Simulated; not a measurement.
**BaSn: a listed cell, distorted in several ways**

How do energy, forces, pressure and gap of BaSn change under further strains and shifts, swapped elements, distortions that keep the symmetry? Each case is one self-consistent run.

Method: DFT PBE, scalar-relativistic, plane waves, PAW.

1 further run of the same task is left out (set aside as unsound or not needed).

**1. The structure to begin with**

The structure is orthorhombic, space group Cmcm (No. 63). Conventional cell: a = 5.310 Å, b = 12.485 Å, c = 4.650 Å, α = 90.00°, β = 90.00°, γ = 90.00°. Ba (site symmetry m2m) has 7 Sn at 3.60 to 3.71 Å and 2 Ba at 4.03 Å as nearest neighbours. Around Sn (site symmetry m2m) lie 2 Sn at 2.99 Å.

Structure file:

```
Ba Sn
1.0
     2.65500   -6.24250    0.00000
     2.65500    6.24250    0.00000
     0.00000    0.00000    4.65000
Ba Sn
2 2
Cartesian
  2.6550 -4.5945 3.4875
  2.6550 4.5945 1.1625
  2.6550 -0.9364 3.4875
  2.6550 0.9364 1.1625
```

The structure comes from the Crystallography Open Database.

**2. A change within a subgroup**

Against the listed cell: strain xx, yy, zz, yz, xz, xy = +0.8, +4.6, -3.3, +0.0, +0.0, +0.0 %; atoms moved by 0.06 Å root mean square, at most 0.08 Å.

input.yaml reads:

```yaml
crystal:
  lattice:
    - [2.67589485, -6.52678345, 0.0]
    - [2.67589485, 6.52678345, 0.0]
    - [0.0, 0.0, 4.495155]
  atoms:
    - { symbol: Ba, position: [0.8661991437, 0.1338008563, 0.7530104141] }
    - { symbol: Ba, position: [0.1338008563, 0.8661991437, 0.2530104141] }
    - { symbol: Sn, position: [0.5686412705, 0.4313587295, 0.7469895859] }
    - { symbol: Sn, position: [0.4313587295, 0.5686412705, 0.2469895859] }
basis:
  ecutwfc: 420
kpoints:
  mp_grid: { grid: [8, 8, 8] }
hamiltonian:
  xc: pbe
scf:
  occupations: { method: gaussian, width: 0.05 }
output:
  forces: true
  stress: true
  eigenvalues: true
```

Standard output, shortened:

```text
Warning: RAYON_NUM_THREADS=1 ignored (pool sized by the plan → 1); use --threads N
[...]
Pseudopotentials: kind: paw
Pseudopotential: Ba, paw, valence charge 10, recommended cutoff 420 eV (normal), Ba.paw
Pseudopotential: Sn, paw, valence charge 14, recommended cutoff 420 eV (normal), Sn.paw
Functional definition: PBE
[...]
Crystal: 4 atoms, lattice volume = 157.016 Å³
Basis set: ecut = 420 eV, 3051 PW (Γ), exchange–correlation on 96×96×64 points (8 copies of the dense FFT grid, shifted against one another)
Bands: 29, of which v1, the nominal top of the filled ones, is band 24 counted from 1 (23 counted from 0)
Symmetry: 4 space group operations
Space group: Cmc21 (ITA 36), of the structure as read, at distance tolerance 5.4e-5 Å
k-points: 105 of 512 (time reversal used)
[...]
SCF iter   1: F=—  HF=-23950.277643 eV  |F-HF|=—  |Δ(HF+E_count)|=         —  Δρ=1.61e-3  dr2=5.52e-3  ethr=1.77e-3  ⟨swp⟩=9.1  Hψ=16876  notcnv=0
[...]
SCF iter   7: F=-23950.275930 eV  HF=-23950.275931 eV  |F-HF|=2.68e-8  |Δ(HF+E_count)|=   3.10e-8  Δρ=5.29e-6  dr2=4.26e-8  ethr=2.08e-10  ⟨swp⟩=10.1  Hψ=16972  notcnv=0
[...]
SCF converged after 7 iterations
Free energy (F): -23950.275930 eV
[...]
E sigma→0 (E₀):  -23950.275440 eV
Entropy (-TS):   -0.000980 eV (-0.245 meV/atom)
Fermi energy:    8.534183 eV
[...]
--- Forces (eV/Å), atoms counted from 1 ---
  atom   1  Ba     0.00000000     0.14238985    -0.05291192
  atom   2  Ba     0.00000000    -0.14238985    -0.05291192
  atom   3  Sn     0.00000000    -0.55413552     0.05291411
  atom   4  Sn    -0.00000000     0.55413552     0.05291411
[...]
--- Stress (GPa, compression-positive) ---
        0.528237      -0.000000      -0.000000
       -0.000000       0.281710       0.000000
       -0.000000       0.000000       3.179408
  P = ⅓ Tr σ = 1.3298 GPa (13.298 kbar)
--- Band table (eV; the first three rows and the last of 105) ---
[...]
```

It took 18 s on 1 thread of an x86-64 CPU, shared host; peak memory 0.66 GiB.

Sizes of the forces (eV/Å): Ba1 0.15, Ba2 0.15, Sn3 0.56, Sn4 0.56.

**3. Substitution of an element, cell strained: Sn → C, first probe**

The change: C takes all sites of Sn, and lengths are scaled by 0.893 as a first guess of the size; strain xx, yy, zz, yz, xz, xy = +2.0, +4.1, +6.0, +0.0, +0.0, +0.0 %; atoms moved by 0.15 Å root mean square, at most 0.18 Å.

input.yaml reads:

```yaml
crystal:
  lattice:
    - [2.41983117, -5.8049313277, 0.0]
    - [2.41983117, 5.8049313277, 0.0]
    - [0.0, 0.0, 4.401353939]
  atoms:
    - { symbol: Ba, position: [0.8534316824, 0.1465683176, 0.75] }
    - { symbol: Ba, position: [0.1465683176, 0.8534316824, 0.25] }
    - { symbol: C, position: [0.5837439447, 0.4162560553, 0.75] }
    - { symbol: C, position: [0.4162560553, 0.5837439447, 0.25] }
basis:
  ecutwfc: 420
kpoints:
  mp_grid: { grid: [4, 4, 4] }
hamiltonian:
  xc: pbe
scf:
  occupations: { method: gaussian, width: 0.1 }
output:
  forces: true
  stress: true
  eigenvalues: true
```

Standard output, shortened:

```text
Warning: RAYON_NUM_THREADS=1 ignored (pool sized by the plan → 1); use --threads N
[...]
[... 2 set-up lines as earlier in the session ...]
Pseudopotential: C, paw, valence charge 4, recommended cutoff 420 eV (normal), C.paw
[... 1 set-up line as earlier in the session ...]
[...]
Crystal: 4 atoms, lattice volume = 123.651 Å³
Basis set: ecut = 420 eV, 2433 PW (Γ), exchange–correlation on 90×90×60 points (8 copies of the dense FFT grid, shifted against one another)
Bands: 18, of which v1, the nominal top of the filled ones, is band 14 counted from 1 (13 counted from 0)
Symmetry: 8 space group operations
Space group: Cmcm (ITA 63), of the structure as read, at distance tolerance 5.0e-5 Å
k-points: 21 of 64
[...]
SCF iter   1: F=—  HF=-12394.153485 eV  |F-HF|=—  |Δ(HF+E_count)|=         —  Δρ=4.01e-3  dr2=2.15e-2  ethr=1.77e-3  ⟨swp⟩=8.6  Hψ=2221  notcnv=0
[...]
SCF converged after 7 iterations
Free energy (F): -12394.152501 eV
[...]
E sigma→0 (E₀):  -12394.149458 eV
Entropy (-TS):   -0.006087 eV (-1.522 meV/atom)
Fermi energy:    6.398309 eV
[...]
--- Forces (eV/Å), atoms counted from 1 ---
  atom   1  Ba    -0.00000000    -0.97094133    -0.00000000
  atom   2  Ba     0.00000000     0.97094133     0.00000000
  atom   3  C      0.00000000     0.47936116     0.00000000
  atom   4  C     -0.00000000    -0.47936116    -0.00000000
[...]
--- Stress (GPa, compression-positive) ---
       -9.820526      -0.000000      -0.000000
       -0.000000      -9.721215       0.000000
       -0.000000       0.000000      -6.189860
  P = ⅓ Tr σ = -8.5772 GPa (-85.772 kbar)
--- Band table (eV; the first three rows and the last of 21) ---
  k-point 0: bands = ["-21.7031", "-21.5703", "-7.2259", "-6.8943", "-6.8860", "-6.6184", "-6.5743", "-6.5291", "-2.3562", "-1.0928", "5.6150", "5.7995", "6.1064", "6.5200", "6.9413", "7.1427", "7.5789", "7.8808"]
[...]
```

It took 1.3 s on 1 thread of an x86-64 CPU, shared host; peak memory 0.41 GiB.

**4. Substitution of an element, cell strained: Sn → C**

input.yaml: that of step 3 with these lines changed.

```diff
@@ -13,3 +13,3 @@
 kpoints:
-  mp_grid: { grid: [4, 4, 4] }
+  mp_grid: { grid: [10, 10, 10] }
 hamiltonian:
```

Standard output, shortened:

```text
Warning: RAYON_NUM_THREADS=1 ignored (pool sized by the plan → 1); use --threads N
[...]
[... 4 set-up lines as earlier in the session ...]
[...]
Crystal: 4 atoms, lattice volume = 123.651 Å³
Basis set: ecut = 420 eV, 2433 PW (Γ), exchange–correlation on 90×90×60 points (8 copies of the dense FFT grid, shifted against one another)
Bands: 18, of which v1, the nominal top of the filled ones, is band 14 counted from 1 (13 counted from 0)
[... 2 set-up lines as earlier in the session ...]
k-points: 186 of 1000
[...]
SCF iter   1: F=—  HF=-12394.142570 eV  |F-HF|=—  |Δ(HF+E_count)|=         —  Δρ=3.81e-3  dr2=1.66e-2  ethr=1.77e-3  ⟨swp⟩=8.6  Hψ=19828  notcnv=0
[...]
SCF converged after 7 iterations
Free energy (F): -12394.141729 eV
[...]
E sigma→0 (E₀):  -12394.136492 eV
Entropy (-TS):   -0.010474 eV (-2.618 meV/atom)
Fermi energy:    6.494698 eV
[...]
--- Forces (eV/Å), atoms counted from 1 ---
  atom   1  Ba    -0.00000000    -0.96011558    -0.00000000
  atom   2  Ba     0.00000000     0.96011558     0.00000000
  atom   3  C      0.00000000     0.44012717     0.00000000
  atom   4  C     -0.00000000    -0.44012717    -0.00000000
[...]
--- Stress (GPa, compression-positive) ---
       -9.792720      -0.000000       0.000000
       -0.000000      -9.490929       0.000000
        0.000000       0.000000      -6.457368
  P = ⅓ Tr σ = -8.5803 GPa (-85.803 kbar)
--- Band table (eV; the first three rows and the last of 186) ---
  k-point 0: bands = ["-21.6963", "-21.5635", "-7.2192", "-6.8892", "-6.8792", "-6.6120", "-6.5672", "-6.5239", "-2.3713", "-1.1074", "5.6092", "5.7880", "6.0891", "6.5128", "6.9299", "7.1417", "7.5630", "7.8768"]
[...]
```

It took 9 s on 1 thread of an x86-64 CPU, shared host; peak memory 0.64 GiB.

**5. A distortion that keeps the symmetry**

The change: strain xx, yy, zz, yz, xz, xy = -1.9, -3.6, +3.2, +0.0, +0.0, +0.0 %; atoms moved by 0.10 Å root mean square, at most 0.14 Å.

input.yaml reads:

```yaml
crystal:
  lattice:
    - [2.604555, -6.017582725, 0.0]
    - [2.604555, 6.017582725, 0.0]
    - [0.0, 0.0, 4.801032]
  atoms:
    - { symbol: Ba, position: [0.879327269, 0.120672731, 0.75] }
    - { symbol: Ba, position: [0.120672731, 0.879327269, 0.25] }
    - { symbol: Sn, position: [0.5749729824, 0.4250270176, 0.75] }
    - { symbol: Sn, position: [0.4250270176, 0.5749729824, 0.25] }
basis:
  ecutwfc: 420
kpoints:
  mp_grid: { grid: [8, 8, 8] }
hamiltonian:
  xc: pbe
scf:
  occupations: { method: gaussian, width: 0.05 }
output:
  forces: true
  stress: true
  eigenvalues: true
  populations: true
```

Standard output, shortened:

```text
Warning: RAYON_NUM_THREADS=1 ignored (pool sized by the plan → 1); use --threads N
[...]
[... 4 set-up lines as earlier in the session ...]
[...]
Crystal: 4 atoms, lattice volume = 150.494 Å³
Basis set: ecut = 420 eV, 2933 PW (Γ), exchange–correlation on 90×90×72 points (8 copies of the dense FFT grid, shifted against one another)
Bands: 29, of which v1, the nominal top of the filled ones, is band 24 counted from 1 (23 counted from 0)
[... 1 set-up line as earlier in the session ...]
Space group: Cmcm (ITA 63), of the structure as read, at distance tolerance 5.3e-5 Å
k-points: 105 of 512
[...]
SCF iter   1: F=—  HF=-23950.149305 eV  |F-HF|=—  |Δ(HF+E_count)|=         —  Δρ=1.19e-3  dr2=2.81e-3  ethr=1.77e-3  ⟨swp⟩=9.0  Hψ=16982  notcnv=0
[...]
SCF converged after 8 iterations
Free energy (F): -23950.148198 eV
[...]
E sigma→0 (E₀):  -23950.147757 eV
Entropy (-TS):   -0.000884 eV (-0.221 meV/atom)
Fermi energy:    8.985729 eV
[...]
--- Forces (eV/Å), atoms counted from 1 ---
  atom   1  Ba     0.00000000     0.71410826     0.00000000
  atom   2  Ba     0.00000000    -0.71410826     0.00000000
  atom   3  Sn     0.00000000    -0.30708482     0.00000000
  atom   4  Sn     0.00000000     0.30708482     0.00000000
[...]
--- Stress (GPa, compression-positive) ---
        3.670032       0.000000       0.000000
        0.000000       3.465357       0.000000
        0.000000       0.000000       1.464740
  P = ⅓ Tr σ = 2.8667 GPa (28.667 kbar)
--- Band table (eV; the first three rows and the last of 105) ---
[...]
--- Löwdin populations: 4 sites ---
  site symbol       q [e]
     0     Ba      8.4126
     1     Ba      8.4126
     2     Sn     15.1857
     3     Sn     15.1857
  spilling = 0.016737 (of n_electrons = 48.000000)
```

It took 13 s on 1 thread of an x86-64 CPU, shared host; peak memory 0.63 GiB.

Per atom:

```tsv
atom	Löwdin electrons
Ba1	8.41
Ba2	8.41
Sn3	15.19
Sn4	15.19
```

The Löwdin counts miss 0.80 of the 48 electrons, which the atomic orbitals do not span, so they are no charges.

**6. A distortion that keeps the symmetry**

What differs from the listed cell: strain xx, yy, zz, yz, xz, xy = +8.8, +1.1, -1.5, +0.0, +0.0, +0.0 %; atoms moved by 0.25 Å root mean square, at most 0.35 Å.

input.yaml reads:

```yaml
crystal:
  lattice:
    - [2.8874187, -6.3084208, 0.0]
    - [2.8874187, 6.3084208, 0.0]
    - [0.0, 0.0, 4.578018]
  atoms:
    - { symbol: Ba, position: [0.8398745061, 0.1601254939, 0.75] }
    - { symbol: Ba, position: [0.1601254939, 0.8398745061, 0.25] }
    - { symbol: Sn, position: [0.5717015071, 0.4282984929, 0.75] }
    - { symbol: Sn, position: [0.4282984929, 0.5717015071, 0.25] }
basis:
  ecutwfc: 420
kpoints:
  mp_grid: { grid: [8, 8, 8] }
hamiltonian:
  xc: pbe
scf:
  occupations: { method: gaussian, width: 0.05 }
output:
  forces: true
  stress: true
  eigenvalues: true
  populations: true
```

Standard output, shortened:

```text
Warning: RAYON_NUM_THREADS=1 ignored (pool sized by the plan → 1); use --threads N
[...]
[... 4 set-up lines as earlier in the session ...]
[...]
Crystal: 4 atoms, lattice volume = 166.778 Å³
Basis set: ecut = 420 eV, 3275 PW (Γ), exchange–correlation on 96×96×64 points (8 copies of the dense FFT grid, shifted against one another)
Bands: 29, of which v1, the nominal top of the filled ones, is band 24 counted from 1 (23 counted from 0)
[... 1 set-up line as earlier in the session ...]
Space group: Cmcm (ITA 63), of the structure as read, at distance tolerance 5.5e-5 Å
k-points: 105 of 512
[...]
SCF iter   1: F=—  HF=-23949.924468 eV  |F-HF|=—  |Δ(HF+E_count)|=         —  Δρ=2.12e-3  dr2=1.93e-2  ethr=1.77e-3  ⟨swp⟩=9.2  Hψ=16698  notcnv=0
[...]
SCF converged after 7 iterations
Free energy (F): -23949.919788 eV
[...]
E sigma→0 (E₀):  -23949.918695 eV
Entropy (-TS):   -0.002187 eV (-0.547 meV/atom)
Fermi energy:    7.840802 eV
[...]
--- Forces (eV/Å), atoms counted from 1 ---
  atom   1  Ba    -0.00000000    -1.04110629    -0.00000000
  atom   2  Ba     0.00000000     1.04110629     0.00000000
  atom   3  Sn     0.00000000    -0.01881802     0.00000000
  atom   4  Sn    -0.00000000     0.01881802    -0.00000000
[...]
--- Stress (GPa, compression-positive) ---
       -2.846061      -0.000000      -0.000000
       -0.000000       1.247772       0.000000
       -0.000000       0.000000       0.223527
  P = ⅓ Tr σ = -0.4583 GPa (-4.583 kbar)
--- Band table (eV; the first three rows and the last of 105) ---
[...]
--- Löwdin populations: 4 sites ---
  site symbol       q [e]
     0     Ba      8.5188
     1     Ba      8.5188
     2     Sn     15.0576
     3     Sn     15.0576
  spilling = 0.017650 (of n_electrons = 48.000000)
```

Run time: 13 s. Hardware: 1 thread of an x86-64 CPU, shared host; peak memory 0.66 GiB.

By site:

```tsv
atom	Löwdin electrons
Ba1	8.52
Ba2	8.52
Sn3	15.06
Sn4	15.06
```

The Löwdin counts miss 0.85 of the 48 electrons, which the atomic orbitals do not span, so they are no charges.

**7. A distortion of lower symmetry**

The change: strain xx, yy, zz, yz, xz, xy = -3.7, -0.3, -2.9, -0.7, -0.2, +1.0 %; atoms moved by 0.06 Å root mean square, at most 0.07 Å.

input.yaml reads:

```yaml
crystal:
  lattice:
    - [2.498158025, -6.199728175, 0.036625225]
    - [2.617389775, 6.250438675, -0.048147925]
    - [-0.0100905, -0.0315735, 4.515336]
  atoms:
    - { symbol: Ba, position: [0.8630284243, 0.1269339109, 0.737827957] }
    - { symbol: Ba, position: [0.1271916047, 0.8619421053, 0.2612494624] }
    - { symbol: Sn, position: [0.5836866651, 0.4393943142, 0.7455419355] }
    - { symbol: Sn, position: [0.4260933059, 0.5717296696, 0.2553784946] }
basis:
  ecutwfc: 420
kpoints:
  mp_grid: { grid: [8, 8, 8] }
hamiltonian:
  xc: pbe
scf:
  occupations: { method: gaussian, width: 0.05 }
output:
  forces: true
  stress: true
  eigenvalues: true
```

Standard output, shortened:

```text
Warning: RAYON_NUM_THREADS=1 ignored (pool sized by the plan → 1); use --threads N
[...]
[... 4 set-up lines as earlier in the session ...]
[...]
Crystal: 4 atoms, lattice volume = 143.768 Å³
Basis set: ecut = 420 eV, 2837 PW (Γ), exchange–correlation on 90×96×64 points (8 copies of the dense FFT grid, shifted against one another)
Bands: 29, of which v1, the nominal top of the filled ones, is band 24 counted from 1 (23 counted from 0)
Symmetry: 1 space group operations
Space group: P1 (ITA 1), of the structure as read, at distance tolerance 5.2e-5 Å
k-points: 260 of 512 (time reversal used)
[...]
SCF iter   1: F=—  HF=-23950.099288 eV  |F-HF|=—  |Δ(HF+E_count)|=         —  Δρ=1.46e-3  dr2=3.33e-3  ethr=1.77e-3  ⟨swp⟩=9.0  Hψ=41859  notcnv=0
[...]
SCF iter   8: F=-23950.097624 eV  HF=-23950.097624 eV  |F-HF|=9.28e-9  |Δ(HF+E_count)|=   8.01e-8  Δρ=2.85e-6  dr2=1.68e-8  ethr=2.08e-10  ⟨swp⟩=9.1  Hψ=35817  notcnv=0
[...]
SCF converged after 8 iterations
Free energy (F): -23950.097624 eV
[...]
E sigma→0 (E₀):  -23950.097072 eV
Entropy (-TS):   -0.001103 eV (-0.276 meV/atom)
Fermi energy:    9.462834 eV
[...]
--- Forces (eV/Å), atoms counted from 1 ---
  atom   1  Ba     0.04501781     0.40549247     0.29061660
  atom   2  Ba     0.33498261    -0.38204060    -0.26483172
  atom   3  Sn    -0.27675745    -0.32293736     0.28370839
  atom   4  Sn    -0.10324013     0.29948693    -0.30949361
[...]
--- Stress (GPa, compression-positive) ---
        5.212139      -0.398905       0.087831
       -0.398904       3.513269       0.339379
        0.087831       0.339379       5.246409
  P = ⅓ Tr σ = 4.6573 GPa (46.573 kbar)
--- Band table (eV; the first three rows and the last of 260) ---
[...]
```

Wall time 43 s (1 thread of an x86-64 CPU, shared host); peak memory 1 GiB.

**8. A distortion of lower symmetry**

The change: strain xx, yy, zz, yz, xz, xy = -1.4, -2.6, -0.4, +2.8, +4.0, +0.1 %; atoms moved by 0.06 Å root mean square, at most 0.06 Å.

input.yaml reads:

```yaml
crystal:
  lattice:
    - [2.612942975, -6.08011665, -0.069276675]
    - [2.625053425, 6.08526735, 0.281676675]
    - [0.186, 0.1307115, 4.632888]
  atoms:
    - { symbol: Ba, position: [0.8690735157, 0.1314139421, 0.7368056757] }
    - { symbol: Ba, position: [0.1309264843, 0.8685860579, 0.2631943243] }
    - { symbol: Sn, position: [0.5675967266, 0.425475723, 0.7448687486] }
    - { symbol: Sn, position: [0.4324032734, 0.574524277, 0.2551312514] }
basis:
  ecutwfc: 420
kpoints:
  mp_grid: { grid: [8, 8, 8] }
hamiltonian:
  xc: pbe
scf:
  occupations: { method: gaussian, width: 0.05 }
output:
  forces: true
  stress: true
  eigenvalues: true
```

Standard output, shortened:

```text
Warning: RAYON_NUM_THREADS=1 ignored (pool sized by the plan → 1); use --threads N
[...]
[... 4 set-up lines as earlier in the session ...]
[...]
Crystal: 4 atoms, lattice volume = 147.249 Å³
Basis set: ecut = 420 eV, 2871 PW (Γ), exchange–correlation on 90×90×64 points (8 copies of the dense FFT grid, shifted against one another)
Bands: 29, of which v1, the nominal top of the filled ones, is band 24 counted from 1 (23 counted from 0)
Symmetry: 2 space group operations
Space group: P-1 (ITA 2), of the structure as read, at distance tolerance 5.3e-5 Å
k-points: 260 of 512
[...]
SCF iter   1: F=—  HF=-23950.024127 eV  |F-HF|=—  |Δ(HF+E_count)|=         —  Δρ=1.28e-3  dr2=2.65e-3  ethr=1.77e-3  ⟨swp⟩=8.8  Hψ=41707  notcnv=0
[...]
SCF iter   8: F=-23950.023116 eV  HF=-23950.023116 eV  |F-HF|=3.98e-9  |Δ(HF+E_count)|=   4.91e-9  Δρ=2.62e-6  dr2=1.29e-8  ethr=2.08e-10  ⟨swp⟩=8.6  Hψ=35709  notcnv=0
[...]
SCF converged after 8 iterations
Free energy (F): -23950.023116 eV
[...]
E sigma→0 (E₀):  -23950.022586 eV
Entropy (-TS):   -0.001060 eV (-0.265 meV/atom)
Fermi energy:    9.271392 eV
[...]
--- Forces (eV/Å), atoms counted from 1 ---
  atom   1  Ba    -0.04051862     0.36576376     0.07657027
  atom   2  Ba     0.04051862    -0.36576376    -0.07657027
  atom   3  Sn     0.02646987    -0.62335548     0.81929853
  atom   4  Sn    -0.02646987     0.62335548    -0.81929853
[...]
--- Stress (GPa, compression-positive) ---
        3.668998      -0.198804      -3.157864
       -0.198804       4.187873      -1.686796
       -3.157864      -1.686796       4.106978
  P = ⅓ Tr σ = 3.9879 GPa (39.879 kbar)
--- Band table (eV; the first three rows and the last of 260) ---
[...]
```

It took 28 s on 1 thread of an x86-64 CPU, shared host; peak memory 1 GiB.

**9. Summary of results**

```
step                                               case  energy (meV/atom)  pressure (GPa)  largest force (eV/Å)  gap on the mesh (eV)
   2                         a change within a subgroup               +0.0             1.3                  0.56                  0.00
   4  substitution of an element, cell strained: Sn → C                n/a            -8.6                  0.96                  0.00
   5               a distortion that keeps the symmetry              +31.9             2.9                  0.71                  0.00
   6               a distortion that keeps the symmetry              +89.2            -0.5                  1.04                  0.00
   7                     a distortion of lower symmetry              +44.6             4.7                  0.57                  0.00
   8                     a distortion of lower symmetry              +63.2             4.0                  1.03                  0.00
```

Energies are counted from step 2, with the smearing taken to zero. Other atoms or functionals have another zero of energy (n/a). A gap of 0.00 means none on the mesh at this level.

Among the distorted cells of the listed formula and level the largest force, 1.04 eV/Å, comes in step 6, shared by 2 atoms. The pressure is 4.7 GPa in the smallest cell and -0.5 GPa in the largest; between them shape and moved atoms count too. The distorted cells of the listed formula and level show no gap on the mesh.
